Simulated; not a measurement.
# ScB2: stress in a strained cell

ScB2 is deformed so: equal xx and yy strain of -2 %. What stress and forces result, by LAPW, PAW and all-electron datasets made for the crystal?

Method: DFT PBEsol, scalar-relativistic.

## Step 1: The structure to begin with

Symmetry: P6/mmm, No. 191, hexagonal system. Conventional cell: a = 3.150 Å, b = 3.150 Å, c = 3.520 Å, α = 90.00°, β = 90.00°, γ = 120.00°. Around Sc (site symmetry 6/mmm) lie 12 B at 2.53 Å. B (site symmetry -6m2) has 3 B at 1.82 Å and 6 Sc at 2.53 Å in its first shell of neighbours.

As a file:

```cif
data_structure
_symmetry_space_group_name_H-M 'P6/mmm'
_symmetry_Int_Tables_number 191
_cell_length_a 3.1500
_cell_length_b 3.1500
_cell_length_c 3.5200
_cell_angle_alpha 90.000
_cell_angle_beta 90.000
_cell_angle_gamma 120.000
_cell_volume 30.25
loop_
_atom_site_label
_atom_site_type_symbol
_atom_site_symmetry_multiplicity
_atom_site_Wyckoff_symbol
_atom_site_fract_x
_atom_site_fract_y
_atom_site_fract_z
_atom_site_occupancy
Sc1 Sc 1 a 0.00000 0.00000 0.00000 1
B1 B 2 d 0.33333 0.66667 0.50000 1
```

The file gives the conventional cell by its symmetry; the runs use the cell typed in the input.

Atoms are numbered in the order of the input: Sc1, B2, B3.

## Step 2: The deformed structure

Space group P6/mmm before, P6/mmm after.

## Step 3: LAPW, all electrons

Input file input.yaml:

```yaml
crystal:
  lattice:
    - [3.0869999907, 0.0, 0.0]
    - [-1.5434999954, 2.6734204134, 0.0]
    - [0.0, 0.0, 3.52]
  atoms:
    - { symbol: Sc, position: [0.0, 0.0, 0.0] }
    - { symbol: B, position: [0.3333333333, 0.6666666667, 0.5] }
    - { symbol: B, position: [0.6666666667, 0.3333333333, 0.5] }
kpoints:
  mp_grid: { grid: [12, 12, 9] }
  band_path:
    path:
      - [0.0, 0.0, 0.0]
      - [0.5, 0.0, 0.0]
      - [0.3333333333, 0.3333333333, 0.0]
      - [0.0, 0.0, 0.0]
      - [0.0, 0.0, 0.5]
      - [0.5, 0.0, 0.5]
      - [0.3333333333, 0.3333333333, 0.5]
      - [0.0, 0.0, 0.5]
      - [0.5, 0.0, 0.5]
    npoints: 5
scf:
  occupations: { method: fermi_dirac, width: 0.03 }
hamiltonian:
  xc: pbesol
  pseudopotentials: { kind: all_electron, lapw: { basis_error: 0.001 } }
output:
  forces: true
  stress: true
  eigenvalues: true
```

Command:

```sh
dft run input.yaml --threads 1 --pin off --max-ram 4096MiB --backend cpu --events-out ev --progress --plain --runs-dir out
```

What it wrote:

```text
LAPW: plane waves up to 8.822 Å⁻¹, error target 1.0e-3 eV per atom; small_component_spin mean_spin; B in spheres of 0.891 Å, 5 of its electrons in bands, Dirac shells []; Sc in spheres of 1.249 Å, 17 of its electrons in bands, Dirac shells []
Engine: dft
Pseudopotentials: kind: all_electron
Pseudopotential: Sc, LAPW, valence charge 17, Koelling and Harmon's equation, gaussian nucleus
Pseudopotential: B, LAPW, valence charge 5, Koelling and Harmon's equation, gaussian nucleus
Functional definition: PBEsol
  exchange = pbesol_x
  correlation = pbesol_c
Crystal: 3 atoms, lattice volume = 29.050 Å³
Basis set: ecut = 296.5505713985712 eV, 339 PW (Γ), exchange–correlation at level 2
Bands: 18, of which v1, the nominal top of the filled ones, is band 14 counted from 1 (13 counted from 0)
Symmetry: 24 space group operations
Space group: P6/mmm (ITA 191), of the structure as read, at distance tolerance 3.1e-5 Å
k-points: 95 of 1296
Non-local potential: Sc, projectors of the file, none
Non-local potential: B, projectors of the file, none
Initial density: superposition of atomic densities (chi_scale 0.1, normalization cell, long waves kept (reshape's long-wave potential 0.00 eV rms))
Initial wavefunctions: plane waves of lowest kinetic energy (no species holds an atomic orbital)
Functional: x = pbesol(κ = 0.804, μ = 0.12345679012345678), c = pbesol(β = 0.046)
iter 1 solved again at ethr=1.41e-2 eV; its pass at ethr=1.00e-1 eV (dr2=3.80e0 eV) is discarded
SCF iter   1: F=—  HF=-22121.090734 eV  |F-HF|=—  |Δ(HF+E_count)|=         —  Δρ=8.16e-2  dr2=3.81e0  ethr=1.41e-2  ⟨swp⟩=2.0  Hψ=11213  notcnv=0
preconditioner: auto → none  [metal: Δε(μ)=0.051 eV  Ē_g=17.936 eV  σ=0.030 eV  W_gap=0.40  n_scr=8 (ndim 8)  ℏωp=26.7 eV  f_vac=0.000  D(μ)=0.40/eV (n_scr^D=0)  sad-step TF]
SCF iter   2: F=—  HF=-22119.926534 eV  |F-HF|=—  |Δ(HF+E_count)|=    1.16e0  Δρ=3.84e-2  dr2=8.36e-1  ethr=1.41e-2  ⟨swp⟩=2.6  Hψ=4905  notcnv=0
iter 3 solved again at ethr=1.79e-4 eV; its pass at ethr=3.10e-3 eV (dr2=4.84e-2 eV) is discarded
SCF iter   3: F=—  HF=-22119.719790 eV  |F-HF|=—  |Δ(HF+E_count)|=   2.07e-1  Δρ=9.69e-3  dr2=4.85e-2  ethr=1.79e-4  ⟨swp⟩=2.0  Hψ=9242  notcnv=0
SCF iter   4: F=—  HF=-22119.695889 eV  |F-HF|=—  |Δ(HF+E_count)|=         —  Δρ=2.61e-3  dr2=8.42e-4  ethr=1.79e-4  ⟨swp⟩=3.0  Hψ=5329  notcnv=0
the basis was enlarged: its passes take 55.1 KiB over the memory plan, 1 of 1 planned eigensolver slots
SCF iter   5: F=—  HF=-22119.694204 eV  |F-HF|=—  |Δ(HF+E_count)|=   1.68e-3  Δρ=9.59e-4  dr2=1.93e-4  ethr=3.12e-6  ⟨swp⟩=3.0  Hψ=5047  notcnv=0
SCF iter   6: F=—  HF=-22119.694105 eV  |F-HF|=—  |Δ(HF+E_count)|=   9.94e-5  Δρ=1.34e-4  dr2=2.13e-6  ethr=7.15e-7  ⟨swp⟩=3.0  Hψ=4916  notcnv=0
SCF iter   7: F=—  HF=-22119.694100 eV  |F-HF|=—  |Δ(HF+E_count)|=   4.66e-6  Δρ=1.27e-5  dr2=2.91e-8  ethr=7.88e-9  ⟨swp⟩=3.0  Hψ=5030  notcnv=0
SCF iter   8: F=-22119.694100 eV  HF=-22119.694100 eV  |F-HF|=1.52e-8  |Δ(HF+E_count)|=   8.34e-9  Δρ=3.95e-6  dr2=9.66e-9  ethr=1.08e-10  ⟨swp⟩=3.0  Hψ=5009  notcnv=0
SCF 1 converged in 8 iterations: F = -22119.694100 eV  dr2 = 9.66e-9
NSCF: frozen V_eff on 41 k-points
SCF converged after 8 iterations
Free energy (F): -22119.694100 eV
Harris-Foulkes:  -22119.694100 eV  (|F-HF|=1.52e-8)
Internal energy: -22119.692689 eV  (E = F + TS)
E sigma→0 (E₀):  -22119.693394 eV
Entropy (-TS):   -0.001412 eV (-0.471 meV/atom)
Fermi energy:    12.890806 eV
--- Per-component energies (eV) ---
  E_band       = -2913.558334
  E_kinetic    = 22292.071048
  E_xc         = -1256.829602
  E_electrostatic = -43154.934134  (all electrons and nuclei)
  E_smearing   = -0.001412  (= −TS)
  E_closure    = 0.000000  (closes the sum)
  E_atoms      = -22097.917348  (free atoms, spherical and without spin; not in F)
  Σ components = -22119.694100   (vs F -22119.694100, Δ=0.00e0)
  Basis errors (estimates in eV, not in F): energy 4.4e-4 per atom: plane waves 3.9e-4 (2.2e-4 summed), levels above the bands 3.8e-93, relativity 5.7e-9, radial functions 4.4e-5, core shells 6.6e-7; eigenvalues (radial functions only) 3.0e-6; not estimated: angular momenta, meshes, grids; target (lapw.basis_error) 1.0e-3; muffin-tin radii B 0.891 Å, Sc 1.249 Å
--- Forces (eV/Å), atoms counted from 1 ---
  atom   1  Sc    -0.00000000    -0.00000000     0.00000000
  atom   2  B      0.00000000    -0.00000000     0.00000000
  atom   3  B     -0.00000000     0.00000000     0.00000000
  max |Σ_I F_I| component: 3.70e-17 eV/Å
--- Stress (GPa, compression-positive) ---
        6.571125      -0.000000      -0.000000
       -0.000000       6.571125       0.000000
       -0.000000       0.000000      -2.212643
  P = ⅓ Tr σ = 3.6432 GPa (36.432 kbar)
--- Band table (eV; the first three rows and the last of 95) ---
  k-point 0: bands = ["-367.7129", "-367.6831", "-367.6831", "-157.9796", "-157.9659", "-35.0160", "-13.8566", "-13.4869", "-13.4869", "1.1485", "11.1864", "12.1294", "12.1294", "12.3386", "17.1669", "17.1669", "17.8434", "17.8434"]
  k-point 1: bands = ["-367.7129", "-367.6831", "-367.6831", "-157.9796", "-157.9659", "-35.0146", "-13.8808", "-13.4854", "-13.4854", "1.2904", "10.2668", "12.2317", "12.2317", "13.1909", "16.7290", "16.7290", "17.5972", "17.5972"]
  k-point 2: bands = ["-367.7129", "-367.6831", "-367.6831", "-157.9796", "-157.9659", "-35.0112", "-13.9413", "-13.4816", "-13.4816", "1.6833", "8.9750", "12.5284", "12.5284", "14.3109", "16.0068", "16.0068", "16.9597", "16.9597"]
  k-point 94: bands = ["-367.7129", "-367.6831", "-367.6831", "-157.9728", "-157.9728", "-34.9053", "-13.8862", "-13.8862", "-13.8754", "5.8044", "5.8044", "8.5520", "11.4264", "11.4264", "17.5279", "18.7782", "18.7782", "19.5749"]
```

It took 16 s on 1 thread of Arm Neoverse V1, shared host; peak memory 0.37 GiB.

Result: pressure 3.64 GPa; no gap.

## Step 4: PAW with frozen cores

Input file input.yaml:

```yaml
crystal:
  lattice:
    - [3.0869999907, 0.0, 0.0]
    - [-1.5434999954, 2.6734204134, 0.0]
    - [0.0, 0.0, 3.52]
  atoms:
    - { symbol: Sc, position: [0.0, 0.0, 0.0] }
    - { symbol: B, position: [0.3333333333, 0.6666666667, 0.5] }
    - { symbol: B, position: [0.6666666667, 0.3333333333, 0.5] }
kpoints:
  mp_grid: { grid: [12, 12, 9] }
scf:
  occupations: { method: fermi_dirac, width: 0.03 }
hamiltonian:
  xc: pbesol
  pseudopotentials: { kind: paw }
output:
  forces: true
  stress: true
  eigenvalues: true
  efg: { contact_densities: true }
```

Command:

```sh
dft run input.yaml --threads 1 --pin off --max-ram 4096MiB --backend cpu --events-out ev --progress --plain --runs-dir out
```

What it wrote:

```text
Engine: dft
Pseudopotentials: kind: paw
Pseudopotential: Sc, paw, valence charge 11, recommended cutoff 420 eV (normal)
Pseudopotential: B, paw, valence charge 3, recommended cutoff 420 eV (normal)
Functional definition: PBEsol
  exchange = pbesol_x
  correlation = pbesol_c
Crystal: 3 atoms, lattice volume = 29.050 Å³
Basis set: ecut = 420 eV, 563 PW (Γ), exchange–correlation on 48×48×48 points (8 copies of the dense FFT grid, shifted against one another)
Bands: 13, of which v1, the nominal top of the filled ones, is band 9 counted from 1 (8 counted from 0)
Symmetry: 24 space group operations
Space group: P6/mmm (ITA 191), of the structure as read, at distance tolerance 3.1e-5 Å
k-points: 95 of 1296
Non-local potential: Sc, projectors of the file, l = 0: 3, l = 1: 2, l = 2: 3, l = 3: 1
Non-local potential: B, projectors of the file, l = 0: 2, l = 1: 2, l = 2: 1
PAW form: soft (Blöchl's): semilocal exchange-correlation on the pseudo side does not see the compensation charge
PAW frozen core: Sc, regenerated for the run's functional, and the local potential with it (the file was generated under x = pbe(κ = 0.804, μ = 0.2195149727645171), c = pbe(β = 0.06672455060314922))
PAW frozen core: B, regenerated for the run's functional, and the local potential with it (the file was generated under x = pbe(κ = 0.804, μ = 0.2195149727645171), c = pbe(β = 0.06672455060314922))
PAW one-centre angular grid: Sc, 590 points (default); XC on 64 Gauss nodes
PAW one-centre angular grid: B, 110 points (default); XC on 64 Gauss nodes
Initial density: superposition of atomic densities (neutral atoms: chi_scale 0, normalization atom), corrected by the library's trained network
Initial wavefunctions: pseudopotential atomic-orbital guess
Functional: x = pbesol(κ = 0.804, μ = 0.12345679012345678), c = pbesol(β = 0.046)
SCF iter   1: F=—  HF=-2419.378483 eV  |F-HF|=—  |Δ(HF+E_count)|=         —  Δρ=3.89e-3  dr2=3.59e-3  ethr=1.77e-3  ⟨swp⟩=4.3  Hψ=5786  notcnv=0
preconditioner: auto → none  [insulator: Δε(μ)=0.094 eV  Ē_g=8.481 eV  σ=0.030 eV  W_gap=0.65  n_scr=8 (ndim 8)  ℏωp=20.7 eV  f_vac=0.000  D(μ)=0.38/eV (n_scr^D=0)  ε∞_Penn≈6.9]
SCF iter   2: F=—  HF=-2419.376911 eV  |F-HF|=—  |Δ(HF+E_count)|=   1.57e-3  Δρ=1.25e-3  dr2=3.90e-4  ethr=2.11e-5  ⟨swp⟩=2.9  Hψ=3182  notcnv=0  defer=21
SCF iter   3: F=—  HF=-2419.376810 eV  |F-HF|=—  |Δ(HF+E_count)|=   1.01e-4  Δρ=2.43e-4  dr2=1.04e-5  ethr=2.29e-6  ⟨swp⟩=2.6  Hψ=1927  notcnv=0  defer=21
SCF iter   4: F=—  HF=-2419.376797 eV  |F-HF|=—  |Δ(HF+E_count)|=   1.36e-5  Δρ=4.26e-5  dr2=2.18e-7  ethr=6.10e-8  ⟨swp⟩=2.2  Hψ=1485  notcnv=0  defer=21
iter 5 did not close the SCF: its close was put off for the readings that it lacked (scf_convergence_deferred on its scf_iter line)
SCF iter   5: F=-2419.376797 eV  HF=-2419.376797 eV  |F-HF|=5.07e-10  |Δ(HF+E_count)|=   4.71e-8  Δρ=4.52e-6  dr2=3.37e-9  ethr=1.28e-9  ⟨swp⟩=2.7  Hψ=1970  notcnv=0  defer=21
SCF iter   6: F=-2419.376797 eV  HF=-2419.376797 eV  |F-HF|=5.46e-12  |Δ(HF+E_count)|=  3.55e-10  Δρ=3.97e-7  dr2=1.30e-11  ethr=1.99e-11  ⟨swp⟩=2.3  Hψ=3757  notcnv=0
SCF 1 converged in 6 iterations: F = -2419.376797 eV  dr2 = 1.30e-11
SCF converged after 6 iterations
Free energy (F): -2419.376797 eV
Harris-Foulkes:  -2419.376797 eV  (|F-HF|=5.46e-12)
Internal energy: -2419.375385 eV  (E = F + TS)
E sigma→0 (E₀):  -2419.376091 eV
Entropy (-TS):   -0.001412 eV (-0.471 meV/atom)
Fermi energy:    12.472673 eV
--- Per-component energies (eV) ---
  E_band       = -82.618557
  E_kinetic    = 364.395931
  E_local      = -719.006966  (includes V_loc(G=0)·N_el)
  E_nonlocal   = 105.352722
  E_hartree    = 248.493893
  E_xc         = -170.570734
  E_vxc        = -209.111952  (∫ρ·V_xc dr)
  E_paw        = -1082.941732  (= ΣΔE_a)
  E_vpaw       = -121.236116  (= ΣTr[D̂ρ^β])
  E_aug_tail   = 0.000002  (compensation charges beyond the density's cutoff)
  E_ewald      = -1165.256948
  E_core_change = 0.158447  (= ΣΔE_core)
  E_smearing   = -0.001412  (= −TS)
  E_closure    = 0.000000  (closes the sum)
  Σ components = -2419.376797   (vs F -2419.376797, Δ=0.00e0)
--- Forces (eV/Å), atoms counted from 1 ---
  atom   1  Sc     0.00000000     0.00000000     0.00000000
  atom   2  B      0.00000000    -0.00000000     0.00000000
  atom   3  B      0.00000000     0.00000000     0.00000000
  max |Σ_I F_I| component: 1.48e-16 eV/Å
--- Stress (GPa, compression-positive) ---
        6.604779       0.000000      -0.000000
       -0.000000       6.604779       0.000000
       -0.000000       0.000000      -2.256173
  P = ⅓ Tr σ = 3.6511 GPa (36.511 kbar)
--- PAW observables at the nuclei: V_zz in 10²¹ V/m², potentials from the cell's mean, atoms counted from 1 ---
  atom   1  Sc V_zz =    +1.397133   η = 0.0000   by run symmetry: allowed
            electrostatic potential = -2373.221824 V   contact ρ = 48425.972540 e/Å³
  atom   2  B  V_zz =    +0.645467   η = 0.0000   by run symmetry: allowed
            electrostatic potential = -329.731872 V   contact ρ = 481.647447 e/Å³
  atom   3  B  V_zz =    +0.645467   η = 0.0000   by run symmetry: allowed
            electrostatic potential = -329.731872 V   contact ρ = 481.647447 e/Å³
--- Band table (eV; the first three rows and the last of 95) ---
  k-point 0: bands = ["-35.4304", "-14.2761", "-13.9041", "-13.9041", "0.7281", "10.7661", "11.7111", "11.7111", "11.9201", "16.7490", "16.7490", "17.4259", "17.4259"]
  k-point 1: bands = ["-35.4290", "-14.3003", "-13.9026", "-13.9026", "0.8699", "9.8470", "11.8136", "11.8136", "12.7720", "16.3110", "16.3110", "17.1798", "17.1798"]
  k-point 2: bands = ["-35.4255", "-14.3610", "-13.8987", "-13.8987", "1.2627", "8.5554", "12.1105", "12.1105", "13.8918", "15.5887", "15.5887", "16.5426", "16.5426"]
  k-point 94: bands = ["-35.3197", "-14.3038", "-14.3038", "-14.2949", "5.3859", "5.3859", "8.1321", "11.0063", "11.0063", "17.1104", "18.3610", "18.3610", "19.1584"]
```

Wall time 3.4 s (1 thread of Arm Neoverse V1, shared host); peak memory 0.36 GiB.

This run gives: pressure 3.65 GPa; no gap; Vzz Sc1 1.40 (η = 0.00), B2 0.65 (η = 0.00) (10²¹ V/m²).

(Part 1 of 2 ends here.)
